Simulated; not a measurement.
# SbH₃ (singlet): one geometry, many settings

Aim: run SbH₃ (singlet) at one geometry under a spread of methods and options, and see what each costs and gives.

Program: an electronic-structure code, Gaussian basis. Level of theory: the settings change from run to run. These are calculated values, not measurements.

10 further runs of the same task are left out: 5 that didn't finish, 5 set aside as unsound or not needed.

### Step 1. The system

The geometry is a PBE0/def2-TZVP stationary point (not a proven minimum). No spin-orbit coupling is included. Elements past krypton take def2 core potentials.

4 atoms, charge 0, spin multiplicity 1.

Atoms are counted from 1 here; the program's logs count them from 0.

Bond lengths: Sb1–H2 1.708 Å, Sb1–H3 1.708 Å, Sb1–H4 1.708 Å. Angles: H2–Sb1–H3 91.4°, H2–Sb1–H4 91.4°, H3–Sb1–H4 91.4°.

### Step 2. CCSD(T) on UHF/def2-SVP

in.yaml reads:

```yaml
crystal:
  periodic: [false, false, false]
  atoms:
    - {symbol: Sb, position_ang: [0.000114, -0.000006, -0.023295]}
    - {symbol: H, position_ang: [1.406538, 0.011908, 0.944916]}
    - {symbol: H, position_ang: [-0.720262, 1.216511, 0.934174]}
    - {symbol: H, position_ang: [-0.700068, -1.227677, 0.934918]}
basis:
  gaussian: {orbitals: def2-SVP}
magnetization: {spin_polarized: true, initial_magnetization: 0}
correlation: {method: ccsd_t, electrons: outside_noble_gas}
```

The run is started by

```sh
dft run in.yaml --threads 1 --pin off --events-out ev --progress --plain --max-ram 2393MiB
```

What it wrote:

```text
Functional definition: HF
  name "HF"
  cite "Fock, Z. Phys. 61, 126 (1930) doi:10.1007/BF01340294"
  parent pbe
  exchange = exact_x
  correlation = 0
487 factors; integrals over basis functions are off by at most 5.2e-4 eV
mean field evaluation 1: about -6556.7314 eV, gradient 5.3e0 eV
mean field evaluation 2: about -6556.7375 eV, gradient 5.3e0 eV
mean field evaluation 4: about -6557.1017 eV, gradient 3.0e-1 eV
mean field evaluation 8: about -6557.1025 eV, gradient 2.0e-3 eV
mean field evaluation 16: about -6557.1011 eV, gradient 3.1e-1 eV
mean field -6557.10248569 eV, -240.9690717856 hartree, gradient 2.6e-6 eV, S^2 0.000000; 0 other end points of the search recorded, 0 dependent functions left out
9 core orbitals not correlated: weight in the atoms' cores, before any rotation towards them, 1.000 or more for the frozen orbitals, at most 0.000 for the correlated occupied ones
reference -6557.10248569 eV, -240.9690717856 hartree; 4, 4 occupied and 28, 28 virtual orbitals, 487 factors
second order -2.97351012 eV of doubles, -0.00000000 eV of singles
cycle   1  -3.50770757 eV  change   -5.3e-1 eV  update   6.0e-2
cycle   2  -3.71935398 eV  change   -2.1e-1 eV  update   2.3e-2
cycle   3  -3.72983254 eV  change   -1.0e-2 eV  update   6.0e-3
cycle   4  -3.72981051 eV  change    2.2e-5 eV  update   1.8e-3
cycle   5  -3.72938948 eV  change    4.2e-4 eV  update   5.7e-4
cycle   6  -3.72931050 eV  change    7.9e-5 eV  update   1.4e-4
cycle   7  -3.72935944 eV  change   -4.9e-5 eV  update   3.1e-5
cycle   8  -3.72935265 eV  change    6.8e-6 eV  update   6.4e-6
perturbative correction -0.07905766 eV, -0.0029053155 hartree
Total energy: -6560.91089601 eV, -241.1090282831 hartree
```

Wall time 2.4 s (1 thread of Intel Xeon at 2.50GHz, shared host).

From the report: ⟨S²⟩ of the determinant 0.000 (pure singlet: 0.00); correlation -3.8084 eV; T1 0.013; largest double amplitude 0.06.

### Step 3. BCCD on RHF/def2-mTZVP

in.yaml, as its differences from that of step 2:

```diff
@@ -8,4 +8,5 @@
 basis:
-  gaussian: {orbitals: def2-SVP}
-magnetization: {spin_polarized: true, initial_magnetization: 0}
-correlation: {method: ccsd_t, electrons: outside_noble_gas}
+  gaussian: {orbitals: def2-mTZVP}
+magnetization: {spin_polarized: false}
+correlation: {method: bccd, electrons: outside_noble_gas}
+output: {forces: true}
```

Same command.

What it wrote, shortened:

```text
Functional definition: HF
  name "HF"
  cite "Fock, Z. Phys. 61, 126 (1930) doi:10.1007/BF01340294"
  parent pbe
[...]
523 factors; integrals over basis functions are off by at most 2.8e-4 eV
[...]
mean field -6557.03586620 eV, -240.9666235643 hartree, gradient 2.8e-6 eV, S^2 0.000000; 0 other end points of the search recorded, 0 dependent functions left out
9 core orbitals not correlated: weight in the atoms' cores, before any rotation towards them, 1.000 or more for the frozen orbitals, at most 0.000 for the correlated occupied ones
reference -6557.03586620 eV, -240.9666235643 hartree; 4, 4 occupied and 32, 32 virtual orbitals, 523 factors
second order -2.59242591 eV of doubles, -0.00000000 eV of singles
cycle   1  -3.08814286 eV  change   -5.0e-1 eV  update   6.7e-2
[...]
cycle   9  -3.32297732 eV  change    5.4e-6 eV  update   2.4e-6
[...]
Total energy: -6560.35884352 eV, -241.0887407284 hartree
Atom 0 at     0.000114    -0.000006    -0.023295 Å, force     0.002662    -0.000143    -0.542690 eV/Å
Atom 1 at     1.406538     0.011908     0.944916 Å, force     0.260895     0.002211     0.182178 eV/Å
Atom 2 at    -0.720262     1.216511     0.934174 Å, force    -0.133652     0.225679     0.180187 eV/Å
Atom 3 at    -0.700068    -1.227677     0.934918 Å, force    -0.129905    -0.227746     0.180325 eV/Å
Dipole moment:     0.000167    -0.000009    -0.034174 e Å
```

Wall time 3.6 s (1 thread of Intel Xeon at 2.50GHz, shared host).

From the report: correlation -3.3230 eV; largest double amplitude 0.05.

### Step 4. CCSD(T) on UHF/def2-TZVP

in.yaml, as its differences from that of step 3:

```diff
@@ -8,5 +8,5 @@
 basis:
-  gaussian: {orbitals: def2-mTZVP}
-magnetization: {spin_polarized: false}
-correlation: {method: bccd, electrons: outside_noble_gas}
-output: {forces: true}
+  gaussian: {orbitals: def2-TZVP}
+magnetization: {spin_polarized: true, initial_magnetization: 0}
+hamiltonian: {pseudopotentials: {relativity: none}}
+correlation: {method: ccsd_t, electrons: outside_noble_gas}
```

Launched as before.

What it wrote, shortened:

```text
Functional definition: HF
  name "HF"
  cite "Fock, Z. Phys. 61, 126 (1930) doi:10.1007/BF01340294"
  parent pbe
[...]
617 factors; integrals over basis functions are off by at most 6.4e-4 eV
[...]
mean field -6557.39603705 eV, -240.9798595991 hartree, gradient 5.2e-6 eV, S^2 0.000000; 0 other end points of the search recorded, 0 dependent functions left out
9 core orbitals not correlated: weight in the atoms' cores, before any rotation towards them, 0.999 or more for the frozen orbitals, at most 0.000 for the correlated occupied ones
reference -6557.39603705 eV, -240.9798595991 hartree; 4, 4 occupied and 55, 55 virtual orbitals, 617 factors
second order -3.55481865 eV of doubles, -0.00000000 eV of singles
cycle   1  -4.11064893 eV  change   -5.6e-1 eV  update   6.3e-2
[...]
cycle   9  -4.33936585 eV  change    2.3e-6 eV  update   2.4e-6
perturbative correction -0.12452223 eV, -0.0045761077 hartree
Total energy: -6561.85992514 eV, -241.1439044605 hartree
```

It took 6 s on 1 thread of Intel Xeon at 2.50GHz, shared host.

From the report: ⟨S²⟩ of the determinant 0.000 (pure singlet: 0.00); correlation -4.4639 eV; T1 0.015; largest double amplitude 0.04.

### Step 5. CCSD(T)/def2-SVP

in.yaml reads:

```yaml
crystal:
  periodic: [false, false, false]
  atoms:
    - {symbol: Sb, position_ang: [0.000114, -0.000006, -0.023295]}
    - {symbol: H, position_ang: [1.406538, 0.011908, 0.944916]}
    - {symbol: H, position_ang: [-0.720262, 1.216511, 0.934174]}
    - {symbol: H, position_ang: [-0.700068, -1.227677, 0.934918]}
basis:
  gaussian: {orbitals: def2-SVP}
magnetization: {spin_polarized: false}
hamiltonian: {xc: {name: B3LYP}}
correlation: {method: ccsd_t, electrons: valence}
output: {forces: true}
```

Same command.

What it wrote, shortened:

```text
Functional definition: B3LYP
  name "B3LYP"
  cite "Stephens, Devlin, Chabalowski & Frisch, J. Phys. Chem. 98, 11623 (1994) doi:10.1021/j100096a001"
  cite "Becke, Phys. Rev. A 38, 3098 (1988) doi:10.1103/PhysRevA.38.3098"
  cite "Lee, Yang & Parr, Phys. Rev. B 37, 785 (1988) doi:10.1103/PhysRevB.37.785"
  cite "Vosko, Wilk & Nusair, Can. J. Phys. 58, 1200 (1980) doi:10.1139/p80-159"
[...]
487 factors; integrals over basis functions are off by at most 5.2e-4 eV
[...]
mean field -6588.01349039 eV, -242.1050302559 hartree, gradient 5.0e-7 eV, S^2 0.000000; 0 other end points of the search recorded, 0 dependent functions left out
4 core orbitals not correlated: weight in the atoms' cores, before any rotation towards them, 1.000 or more for the frozen orbitals, at most 0.000 for the correlated occupied ones
reference -6556.80627581 eV, -240.9581862733 hartree; 9, 9 occupied and 28, 28 virtual orbitals, 487 factors
second order -3.84044009 eV of doubles, -0.21893335 eV of singles
cycle   1  -4.44482150 eV  change   -3.9e-1 eV  update   5.5e-2
[...]
cycle   8  -4.63961552 eV  change    6.1e-7 eV  update   7.7e-6
perturbative correction -0.11351887 eV, -0.0041717413 hartree
[...]
Total energy: -6561.55941020 eV, -241.1328607402 hartree
Atom 0 at     0.000114    -0.000006    -0.023295 Å, force     0.000149    -0.000008    -0.029982 eV/Å
Atom 1 at     1.406538     0.011908     0.944916 Å, force     0.049341     0.000411     0.010235 eV/Å
Atom 2 at    -0.720262     1.216511     0.934174 Å, force    -0.025098     0.042572     0.009861 eV/Å
Atom 3 at    -0.700068    -1.227677     0.934918 Å, force    -0.024391    -0.042975     0.009887 eV/Å
Dipole moment:     0.000178    -0.000010    -0.036318 e Å
```

Wall time 6 s (1 thread of Intel Xeon at 2.50GHz, shared host).

From the report: correlation -4.7531 eV; T1 0.013; largest double amplitude 0.05. The orbitals are Kohn-Sham ones, so correlation energy and T1 don't compare with those on Hartree-Fock orbitals.

### Step 6. HF/def2-mTZVP

in.yaml, as its differences from that of step 5:

```diff
@@ -8,6 +8,6 @@
 basis:
-  gaussian: {orbitals: def2-SVP}
-magnetization: {spin_polarized: false}
-hamiltonian: {xc: {name: B3LYP}}
-correlation: {method: ccsd_t, electrons: valence}
-output: {forces: true}
+  gaussian: {orbitals: def2-mTZVP}
+magnetization: {spin_polarized: true, initial_magnetization: 0}
+hamiltonian: {xc: hf}
+accuracy: high
+output: {orbitals: {seedname: orbitals}}
```

Launched as before.

What it wrote:

```text
Functional definition: HF
  name "HF"
  cite "Fock, Z. Phys. 61, 126 (1930) doi:10.1007/BF01340294"
  parent pbe
  exchange = exact_x
  correlation = 0
977 factors; integrals over basis functions are off by at most 3.2e-9 eV
mean field evaluation 1: about -6556.5528 eV, gradient 5.4e0 eV
mean field evaluation 2: about -6556.6105 eV, gradient 5.5e0 eV
mean field evaluation 4: about -6557.0331 eV, gradient 4.5e-1 eV
mean field evaluation 8: about -6557.0359 eV, gradient 7.4e-4 eV
mean field -6557.03591845 eV, -240.9666254845 hartree, gradient 3.8e-8 eV, S^2 0.000000; 0 other end points of the search recorded, 0 dependent functions left out
reference -6557.03591845 eV, -240.9666254845 hartree; 13, 13 occupied and 32, 32 virtual orbitals, 977 factors
Total energy: -6557.03591845 eV, -240.9666254845 hartree
```

It took 3 s on 1 thread of Intel Xeon at 2.50GHz, shared host.

From the report: ⟨S²⟩ of the determinant 0.000 (pure singlet: 0.00).

### Step 7. NEVPT4(SD)(4,5)/def2-SVP

in.yaml, as its differences from that of step 6:

```diff
@@ -8,6 +8,4 @@
 basis:
-  gaussian: {orbitals: def2-mTZVP}
-magnetization: {spin_polarized: true, initial_magnetization: 0}
-hamiltonian: {xc: hf}
+  gaussian: {orbitals: def2-SVP}
+correlation: {method: fic_nevpt4_sd, electrons: outside_noble_gas, active_space: {window: {electrons: 4, orbitals: 5}}}
 accuracy: high
-output: {orbitals: {seedname: orbitals}}
```

Launched as before.

What it wrote:

```text
Functional definition: HF
  name "HF"
  cite "Fock, Z. Phys. 61, 126 (1930) doi:10.1007/BF01340294"
  parent pbe
  exchange = exact_x
  correlation = 0
990 factors; integrals over basis functions are off by at most 2.8e-9 eV
mean field evaluation 1: about -6556.7325 eV, gradient 7.6e0 eV
mean field evaluation 2: about -6556.7376 eV, gradient 7.6e0 eV
mean field evaluation 4: about -6557.1021 eV, gradient 4.2e-1 eV
mean field evaluation 8: about -6557.1026 eV, gradient 5.1e-4 eV
mean field -6557.10255695 eV, -240.9690744041 hartree, gradient 3.3e-8 eV, S^2 0.000000; 0 other end points of the search recorded, 0 dependent functions left out
reference -6557.10255695 eV, -240.9690744041 hartree; 13, 13 occupied and 28, 28 virtual orbitals, 990 factors
state -6558.12316322 eV, -241.0065809928 hartree
state -6558.12316322 eV, -241.0065809928 hartree; corrected -6560.83096993 eV, -241.1060910538 hartree
Total energy: -6560.83096993 eV, -241.1060910538 hartree
```

Wall time 16 s (1 thread of Intel Xeon at 2.50GHz, shared host).

From the report: 100 determinants; active occupations 1.97, 1.96, 0.03, 0.03, 0.00.

### Step 8. CCSD(T) on RHF/def2-TZVPP

in.yaml, as its differences from that of step 7:

```diff
@@ -8,4 +8,6 @@
 basis:
-  gaussian: {orbitals: def2-SVP}
-correlation: {method: fic_nevpt4_sd, electrons: outside_noble_gas, active_space: {window: {electrons: 4, orbitals: 5}}}
-accuracy: high
+  gaussian: {orbitals: def2-TZVPP}
+magnetization: {spin_polarized: false}
+correlation: {method: ccsd_t, electrons: outside_noble_gas}
+scf: {lower_state_search: light}
+output: {forces: true}
```

Launched as before.

What it wrote, shortened:

```text
Functional definition: HF
  name "HF"
  cite "Fock, Z. Phys. 61, 126 (1930) doi:10.1007/BF01340294"
  parent pbe
[...]
680 factors; integrals over basis functions are off by at most 7.6e-4 eV
[...]
mean field -6557.41239605 eV, -240.9804607811 hartree, gradient 9.3e-7 eV, S^2 0.000000; 0 other end points of the search recorded, 0 dependent functions left out
9 core orbitals not correlated: weight in the atoms' cores, before any rotation towards them, 0.999 or more for the frozen orbitals, at most 0.000 for the correlated occupied ones
reference -6557.41239605 eV, -240.9804607811 hartree; 4, 4 occupied and 79, 79 virtual orbitals, 680 factors
second order -3.80887300 eV of doubles, -0.00000000 eV of singles
cycle   1  -4.34630565 eV  change   -5.4e-1 eV  update   6.1e-2
[...]
cycle   9  -4.57225460 eV  change    3.6e-6 eV  update   2.6e-6
perturbative correction -0.13411473 eV, -0.0049286253 hartree
[...]
Total energy: -6562.11876538 eV, -241.1534166637 hartree
Atom 0 at     0.000114    -0.000006    -0.023295 Å, force     0.000444    -0.000024    -0.090247 eV/Å
Atom 1 at     1.406538     0.011908     0.944916 Å, force     0.103996     0.000869     0.030591 eV/Å
Atom 2 at    -0.720262     1.216511     0.934174 Å, force    -0.052966     0.089770     0.029800 eV/Å
Atom 3 at    -0.700068    -1.227677     0.934918 Å, force    -0.051475    -0.090615     0.029855 eV/Å
Dipole moment:     0.000315    -0.000017    -0.064322 e Å
```

It took 15 s on 1 thread of Intel Xeon at 2.50GHz, shared host; peak memory 0.36 GiB.

From the report: correlation -4.7064 eV; T1 0.014; largest double amplitude 0.04.

### Step 9. CASSCF(2,10)/def2-SVP

in.yaml, as its differences from that of step 8:

```diff
@@ -8,6 +8,5 @@
 basis:
-  gaussian: {orbitals: def2-TZVPP}
-magnetization: {spin_polarized: false}
-correlation: {method: ccsd_t, electrons: outside_noble_gas}
-scf: {lower_state_search: light}
-output: {forces: true}
+  gaussian: {orbitals: def2-SVP}
+correlation: {active_space: {window: {electrons: 2, orbitals: 10}}}
+accuracy: high
+scf: {lower_state_search: full}
```

The command is unchanged.

What it wrote, shortened:

```text
Functional definition: HF
  name "HF"
  cite "Fock, Z. Phys. 61, 126 (1930) doi:10.1007/BF01340294"
  parent pbe
[...]
990 factors; integrals over basis functions are off by at most 2.8e-9 eV
[...]
mean field -6557.10255695 eV, -240.9690744041 hartree, gradient 3.3e-8 eV, S^2 0.000000; 0 other end points of the search recorded, 0 dependent functions left out
reference -6557.10255695 eV, -240.9690744041 hartree; 13, 13 occupied and 28, 28 virtual orbitals, 990 factors
state -6557.85933387 eV, -240.9968854428 hartree
[...]
Total energy: -6557.85933387 eV, -240.9968854428 hartree
```

It took 99 s on 1 thread of Intel Xeon at 2.50GHz, shared host.

From the report: 100 determinants; active occupations 1.96, 0.03, 0.00, 0.00, 0.00, 0.00, 0.00, 0.00, 0.00, 0.00.

### Step 10. The runs in one table

Where basis and cores are those of an earlier RCCSDT(Q)/def2-TZVPP run (-6562.1452 eV), and the state is the same kind, the miss against it is given.

| level | correlated | functions | energy (eV) | from RCCSDT(Q) (meV) | time |
| --- | --- | --- | --- | --- | --- |
| CCSD(T) on UHF/def2-SVP | outside noble gas | 41 | -6560.9109 |  | 2.4 s |
| BCCD on RHF/def2-mTZVP | outside noble gas | 45 | -6560.3588 |  | 3.6 s |
| CCSD(T) on UHF/def2-TZVP | outside noble gas | 68 | -6561.8599 |  | 6 s |
| CCSD(T)/def2-SVP (on B3LYP orbitals) | valence | 41 | -6561.5594 |  | 6 s |
| HF/def2-mTZVP |  | 45 | -6557.0359 |  | 3 s |
| NEVPT4(SD)(4,5)/def2-SVP | outside noble gas | 41 | -6560.8310 |  | 16 s |
| CCSD(T) on RHF/def2-TZVPP | outside noble gas | 92 | -6562.1188 | 26.4 | 15 s |
| CASSCF(2,10)/def2-SVP |  | 41 | -6557.8593 |  | 99 s |

### Step 11. What came out

| quantity | value |
| --- | --- |
| runs | 8 |
| quickest | CCSD(T) on UHF/def2-SVP, 2.4 s |
| slowest | CASSCF(2,10)/def2-SVP, 99 s |

Total energies in different bases, with other cores or another treatment of relativity can't be set against each other. CASSCF(2,10)/def2-SVP took 41 times as long as CCSD(T) on UHF/def2-SVP; the jobs differ in more than the method.
